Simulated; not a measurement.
# C on a W(110) slab cut from the Fm-3m phase: a line through a two-coordinate scan, part 2 of 2

Aim: follow the energy of C on a W(110) slab cut from the Fm-3m phase (4 atoms of substrate and one adsorbate in a 1 × 1 cell) along one coordinate, position of C5 along the second surface vector, from above W4, with the other held at position of C5 along the first surface vector, from above W4 = 0.167.

DFT PBE, scalar-relativistic, plane waves, PAW.

### 6 Grid point (1/6, 2/10) of the map's two axes

File input.yaml:

```yaml
crystal:
  lattice:
    - [2.8547213223, 0.0, 0.0]
    - [0.0, 4.0371856107, 0.0]
    - [0.0, 0.0, 19.4570327473]
  atoms:
    - { symbol: W, position: [0.5, 0.5, 0.2055811928] }
    - { symbol: W, position: [0.0, 0.0, 0.2789408195] }
    - { symbol: W, position: [0.5, 0.5, 0.351392669] }
    - { symbol: W, position: [0.0, 0.0, 0.4089540708] }
    - { symbol: C, position: [0.1666666667, 0.2, 0.4963260777] }
basis:
  ecutwfc: 420
kpoints:
  mp_grid: { grid: [9, 7, 1] }
hamiltonian:
  xc: pbe
  pseudopotentials: { kind: paw, paw: { folder: soft_1 } }
scf:
  occupations: { method: gaussian, width: 0.1 }
output:
  forces: true
  eigenvalues: true
relax:
  adjacent_minimum: "off"
  f_tol: 0.025
  max_steps: 16
  constraints: [{ sites: [0, 1, 2, 3] }, { sites: [4], fix: xy }]
efield:
  axis: 3
  dipole_correction: true
  ramp_width: 0.04
```

Command:

```sh
$ dft run input.yaml --threads 2 --pin off --max-ram 6144MiB --backend cpu --events-out ev --progress --plain --runs-dir out
```

Output (excerpt; [...] marks lines left out):

```text
[...]
relax step   4: F+E_penalty+E_count = -41784.89170383 eV  Δ(F+E_penalty+E_count) = -3.482e-5 eV  max|allowed force component| = 8.184e-4 eV/Å  Δτ_max = 0.0021 Å  (5 SCF iters, accepted)
SCF converged after 5 iterations
Free energy (F): -41784.891704 eV
[...]
E sigma→0 (E₀):  -41784.877820 eV
Entropy (-TS):   -0.027768 eV (-5.554 meV/atom)
Fermi energy:    2.926044 eV
Dipole field:    D = -0.130528 V/Å  (p = -0.161757 e·Å, saw-weighted, corrected)
Work function:   Φ+ = 6.6311 eV   Φ− = 4.0914 eV
Levels:          The Fermi level and band energies are counted from a zero that moves with the ramp; work functions are not
[...]
--- Forces (eV/Å), atoms counted from 1 ---
  atom   1  W     -0.07126290    -0.06387295     2.11348708
  atom   2  W      0.23309504     0.16501805    -3.15817625
  atom   3  W     -0.52456298    -0.21170589    -1.00163690
  atom   4  W     -0.78114347    -0.27207788     2.04547021
  atom   5  C      1.14383800     0.38257531     0.00081836
[...]
--- Band table (eV; the first three rows and the last of 32) ---
[...]
--- Relaxed structure (4 steps of the walk, 4 accepted, 0 SCFs on fresh bases) ---
  F+E_penalty+E_count = -41784.89170383 eV   max|allowed force component| = 8.184e-4 eV/Å
  atoms:
    - { symbol: W, position: [0.5, 0.5, 0.20558119279999998] }
    - { symbol: W, position: [0.0, 0.0, 0.2789408195] }
    - { symbol: W, position: [0.5, 0.5, 0.351392669] }
    - { symbol: W, position: [0.0, 0.0, 0.4089540708] }
    - { symbol: C, position: [0.16666666670000002, 0.20000000000000004, 0.4924330686178212] }
```

Wall time 47 s (2 threads of Arm Neoverse V1, shared host); peak memory 0.53 GiB.

The relaxation lowered the energy by 0.040 eV over 4 steps; the largest move was 0.08 Å.

Read from this run: work function 6.63 eV (top face), 4.09 eV (bottom face); dipole along +c -0.162 e·Å per cell.

### 7 Point (1/6, 3/10) of the map's two axes

Changes to input.yaml since step 6:

```diff
@@ -10,3 +10,3 @@
     - { symbol: W, position: [0.0, 0.0, 0.4089540708] }
-    - { symbol: C, position: [0.1666666667, 0.2, 0.4963260777] }
+    - { symbol: C, position: [0.1666666667, 0.3, 0.4860470181] }
 basis:
```

Command:

```sh
$ dft run input.yaml --threads 2 --pin off --max-ram 6144MiB --backend cpu --events-out ev --progress --plain --runs-dir out
```

Output (excerpt; [...] marks lines left out):

```text
[...]
relax step   5: F+E_penalty+E_count = -41785.27598941 eV  Δ(F+E_penalty+E_count) = -5.009e-7 eV  max|allowed force component| = 3.385e-3 eV/Å  Δτ_max = 0.0000 Å  (4 SCF iters, accepted)
SCF converged after 4 iterations
Free energy (F): -41785.275989 eV
[...]
E sigma→0 (E₀):  -41785.259265 eV
Entropy (-TS):   -0.033449 eV (-6.690 meV/atom)
Fermi energy:    3.060180 eV
Dipole field:    D = -0.112911 V/Å  (p = -0.139924 e·Å, saw-weighted, corrected)
Work function:   Φ+ = 6.2734 eV   Φ− = 4.0765 eV
Levels:          The Fermi level and band energies are counted from a zero that moves with the ramp; work functions are not
[...]
--- Forces (eV/Å), atoms counted from 1 ---
  atom   1  W     -0.06105738     0.01189714     2.25153436
  atom   2  W      0.19765082     0.21719182    -3.60661375
  atom   3  W     -0.36292334     0.10030318    -0.91979020
  atom   4  W     -1.09075094    -2.43159507     2.27822209
  atom   5  C      1.31707224     2.10219009    -0.00338505
[...]
--- Band table (eV; the first three rows and the last of 32) ---
[...]
--- Relaxed structure (5 steps of the walk, 5 accepted, 0 SCFs on fresh bases) ---
  F+E_penalty+E_count = -41785.27598941 eV   max|allowed force component| = 3.385e-3 eV/Å
  atoms:
    - { symbol: W, position: [0.5, 0.5, 0.20558119279999998] }
    - { symbol: W, position: [0.0, 0.0, 0.2789408195] }
    - { symbol: W, position: [0.5, 0.5, 0.351392669] }
    - { symbol: W, position: [0.0, 0.0, 0.4089540708] }
    - { symbol: C, position: [0.16666666670000002, 0.3, 0.47540168239116004] }
```

Run time: 58 s. Hardware: 2 threads of Arm Neoverse V1, shared host; peak memory 0.53 GiB.

Over 5 steps the energy fell by 0.197 eV, and no atom moved more than 0.21 Å.

This gives work function 6.27 eV (top face), 4.08 eV (bottom face); dipole along +c -0.140 e·Å per cell.

### 8 The run at (1/6, 4/10) of the map's two axes

Changes to input.yaml since step 7:

```diff
@@ -10,3 +10,3 @@
     - { symbol: W, position: [0.0, 0.0, 0.4089540708] }
-    - { symbol: C, position: [0.1666666667, 0.3, 0.4860470181] }
+    - { symbol: C, position: [0.1666666667, 0.4, 0.4706284286] }
 basis:
@@ -23,2 +23,6 @@
   eigenvalues: true
+  write_density: true
+  write_potential: true
+  elf: true
+  volumetric_format: npy
 relax:
```

Command:

```sh
$ dft run input.yaml --threads 2 --pin off --max-ram 6144MiB --backend cpu --events-out ev --progress --plain --runs-dir out
```

Output (excerpt; [...] marks lines left out):

```text
Warning: RAYON_NUM_THREADS=2 ignored (pool sized by the plan → 2); use --threads N
[...]
Pseudopotentials: kind: paw
Pseudopotential: W, paw, valence charge 14, recommended cutoff 420 eV (normal), <dir>
Pseudopotential: C, paw, valence charge 4, recommended cutoff 420 eV (normal), <dir>
Functional definition: PBE
[...]
Crystal: 5 atoms, lattice volume = 224.243 Å³
Basis set: ecut = 420 eV, 4409 PW (Γ), exchange–correlation on 40×54×270 points (8 copies of the dense FFT grid, shifted against one another)
Bands: 36, of which v1, the nominal top of the filled ones, is band 30 counted from 1 (29 counted from 0)
Symmetry: 1 space group operations
Space group: P1 (ITA 1), of the structure as read, at distance tolerance 6.1e-5 Å
k-points: 32 of 63 (time reversal used)
[...]
SCF iter   1: F=—  HF=-41789.353337 eV  |F-HF|=—  |Δ(HF+E_count)|=         —  Δρ=5.18e-2  dr2=4.56e1  ethr=3.10e-3  p=0.000 e·Å  D=9.43e-8 V/Å  ΔV_dip=-0.00 eV  dr2_dipole=1.29e1  V_vac-E_F(+/−)=7.35/7.35 eV  ⟨swp⟩=8.8  Hψ=5940  notcnv=0
[...]
WARN: The input density's exchange-correlation potential varies sharply where the density is thin. Do not read a vacuum level from v_tot or v_xc, or from such a field of the output density. On a cell that repeats whose density bears no net charge and no dipole along the vacuum's axis use [...]
E sigma→0 (E₀):  -41786.878772 eV
Entropy (-TS):   -0.025757 eV (-5.151 meV/atom)
Fermi energy:    3.344781 eV
Dipole field:    D = -0.061363 V/Å  (p = -0.076044 e·Å, saw-weighted, corrected)
Work function:   Φ+ = 5.3607 eV   Φ− = 4.1667 eV
Levels:          The Fermi level and band energies are counted from a zero that moves with the ramp; work functions are not
[...]
--- Forces (eV/Å), atoms counted from 1 ---
  atom   1  W      0.00735869     0.15033709     1.98289435
  atom   2  W      0.37113596     0.54359530    -3.30756897
  atom   3  W      0.31199389     0.43187657    -1.25340424
  atom   4  W     -0.79111944    -4.91937212     2.55620239
  atom   5  C      0.10063908     3.79360983     0.02190819
[...]
--- Band table (eV; the first three rows and the last of 32) ---
[...]
--- Relaxed structure (6 steps of the walk, 6 accepted, 0 SCFs on fresh bases) ---
  F+E_penalty+E_count = -41786.89165096 eV   max|allowed force component| = 2.191e-2 eV/Å
  atoms:
    - { symbol: W, position: [0.5, 0.5, 0.20558119279999998] }
    - { symbol: W, position: [0.0, 0.0, 0.2789408195] }
    - { symbol: W, position: [0.5, 0.5, 0.351392669] }
    - { symbol: W, position: [0.0, 0.0, 0.4089540708] }
    - { symbol: C, position: [0.16666666670000002, 0.4000000000000001, 0.4443879660765097] }
```

Wall time 88 s (2 threads of Arm Neoverse V1, shared host); peak memory 0.53 GiB.

Step by step:

```
step  energy from step 1 (eV/cell)  largest force component (eV/Å)
   1                        0.0000                          3.1443
   2                       -0.5545                          2.4543
   3                       -0.9166                          1.1475
   4                       -0.9808                          0.3802
   5                       -0.9873                          0.0223
   6                       -0.9873                          0.0219
```

Step 1 is the start.

Read from this run: work function 5.36 eV (top face), 4.17 eV (bottom face); dipole along +c -0.076 e·Å per cell.

Density in a lattice plane of the grid's cell (edges 2.85 and 19.46 Å, at 0.000 of the third edge), which holds W.

Ten even steps from '0' (0.00 e/Å³) to '9' (5.54 e/Å³):
```
000000
000000
000000
000000
000000
000000
000000
000000
000000
000000
310001
981018
100000
950005
730003
000000
000000
000000
000000
000000
```
Columns run along the first of these edges and rows up along the second, over one cell in 6 and 20 even steps from the bottom left corner. Atoms in the plane (fractional): W at (0.00, 0.28), W at (0.00, 0.41).

ELF in the same plane.

Ten even steps from '0' (0.00) to '9' (0.70):
```
000000
000000
000000
000000
000000
000000
000000
000000
000000
111101
952426
294549
655555
792429
973637
236763
322223
000000
000000
000000
```
Columns run along the first of these edges and rows up along the second, over one cell in 6 and 20 even steps from the bottom left corner. Atoms in the plane (fractional): W at (0.00, 0.28), W at (0.00, 0.41).

Both are smooth fields of the valence electrons: close to the nuclei they are not physical.

Maxima of ELF outside the ion cores: 0.90 beside C, off the lines to its neighbours, 0.7 Å from C; 0.60 outside the outer layer, 1.9 Å from W; 0.59 between the atoms, 1.5 Å from W.

### 9 Point (1/6, 5/10) of the map's two axes

Changes to input.yaml since step 8:

```diff
@@ -10,3 +10,3 @@
     - { symbol: W, position: [0.0, 0.0, 0.4089540708] }
-    - { symbol: C, position: [0.1666666667, 0.4, 0.4706284286] }
+    - { symbol: C, position: [0.1666666667, 0.5, 0.4439028736] }
 basis:
@@ -23,6 +23,2 @@
   eigenvalues: true
-  write_density: true
-  write_potential: true
-  elf: true
-  volumetric_format: npy
 relax:
```

Command:

```sh
$ dft run input.yaml --threads 2 --pin off --max-ram 6144MiB --backend cpu --events-out ev --progress --plain --runs-dir out
```

Output (excerpt; [...] marks lines left out):

```text
Warning: RAYON_NUM_THREADS=2 ignored (pool sized by the plan → 2); use --threads N
[...]
Pseudopotentials: kind: paw
Pseudopotential: W, paw, valence charge 14, recommended cutoff 420 eV (normal), <dir>
Pseudopotential: C, paw, valence charge 4, recommended cutoff 420 eV (normal), <dir>
Functional definition: PBE
[...]
Crystal: 5 atoms, lattice volume = 224.243 Å³
Basis set: ecut = 420 eV, 4409 PW (Γ), exchange–correlation on 40×54×270 points (8 copies of the dense FFT grid, shifted against one another)
Bands: 36, of which v1, the nominal top of the filled ones, is band 30 counted from 1 (29 counted from 0)
Symmetry: 2 space group operations
Space group: Pm (ITA 6), of the structure as read, at distance tolerance 6.1e-5 Å
k-points: 20 of 63 (time reversal used)
[...]
Work function:   Φ+ = 5.2573 eV   Φ− = 4.1817 eV
Levels:          The Fermi level and band energies are counted from a zero that moves with the ramp; work functions are not
[...]
--- Forces (eV/Å), atoms counted from 1 ---
  atom   1  W     -0.18322566     0.00000000     1.89170928
  atom   2  W      0.55666892     0.00000000    -2.97250128
  atom   3  W      1.35461579     0.00000000    -2.16183760
  atom   4  W      0.61177575     0.00000000     3.24209193
  atom   5  C     -2.33984640     0.00000000     0.00053371
[...]
--- Band table (eV; the first three rows and the last of 20) ---
[...]
--- Relaxed structure (4 steps of the walk, 4 accepted, 0 SCFs on fresh bases) ---
  F+E_penalty+E_count = -41787.49532795 eV   max|allowed force component| = 5.337e-4 eV/Å
  atoms:
    - { symbol: W, position: [0.5, 0.5, 0.20558119279999998] }
    - { symbol: W, position: [0.0, 0.0, 0.2789408195] }
    - { symbol: W, position: [0.5, 0.5, 0.351392669] }
    - { symbol: W, position: [0.0, 0.0, 0.4089540708] }
    - { symbol: C, position: [0.16666666670000002, 0.5, 0.4384300554358477] }
```

Run time: 30 s. Hardware: 2 threads of Arm Neoverse V1, shared host; peak memory 0.48 GiB.

Step by step:

```csv
step,energy from step 1 (eV/cell),largest force component (eV/Å)
1,0.0000,1.3313
2,-0.0668,0.4732
3,-0.0748,0.0411
4,-0.0749,0.0005
```

Step 1 is the start.

From the log: work function 5.26 eV (top face), 4.18 eV (bottom face); dipole along +c -0.069 e·Å per cell.

### 10 The line in numbers

This closing draws on all 2 parts.

```
position of C5 along the second surface vector, from above W4  step  energy (eV)  slope (eV per unit fraction)  height above the surface (Å)  work function of the top face (eV)  dipole moment (e·Å)
                                                          0.0     3         2.72                           0.0                          1.82                                6.95               −0.181
                                                          0.1     4         2.69                          −0.5                          1.77                                6.87               −0.175
                                                          0.2     6         2.60                          −1.5                          1.62                                6.63               −0.162
                                                          0.3     7         2.22                          −8.5                          1.29                                6.27               −0.140
                                                          0.4     8         0.60                         −15.3                          0.69                                5.36               −0.076
                                                          0.5     9         0.00                           0.0                          0.57                                5.26               −0.069
                                                          0.6     –         0.60                          15.3                          0.69                                5.36               −0.076
                                                          0.7     –         2.22                           8.5                          1.29                                6.27               −0.140
                                                          0.8     –         2.60                           1.5                          1.62                                6.63               −0.162
                                                          0.9     –         2.69                           0.5                          1.77                                6.87               −0.175
```

Energies count from the lowest point of the line. Rows without a step come from runs not printed here or follow by symmetry. Slopes come from the forces (and the stress, where the cell changes), not from differences of energies.

```
                                                                                             run       outcome
step 5, run with preconditioner local_kerker, accuracy medium, ecutwfc left out (against step 4)  0.0 meV/atom
```

**Reading.** Along the line the energy is lowest at 0.5. Energies and slopes round the minimum, fitted together, put the minimum at 0.50, with a curvature of about 88 eV per (unit fraction)². The highest point computed, at 0.0, lies 2.72 eV above the lowest. This is one cut through a surface in two coordinates; the map's lowest point lies off it. The runs treat W without spin-orbit coupling.
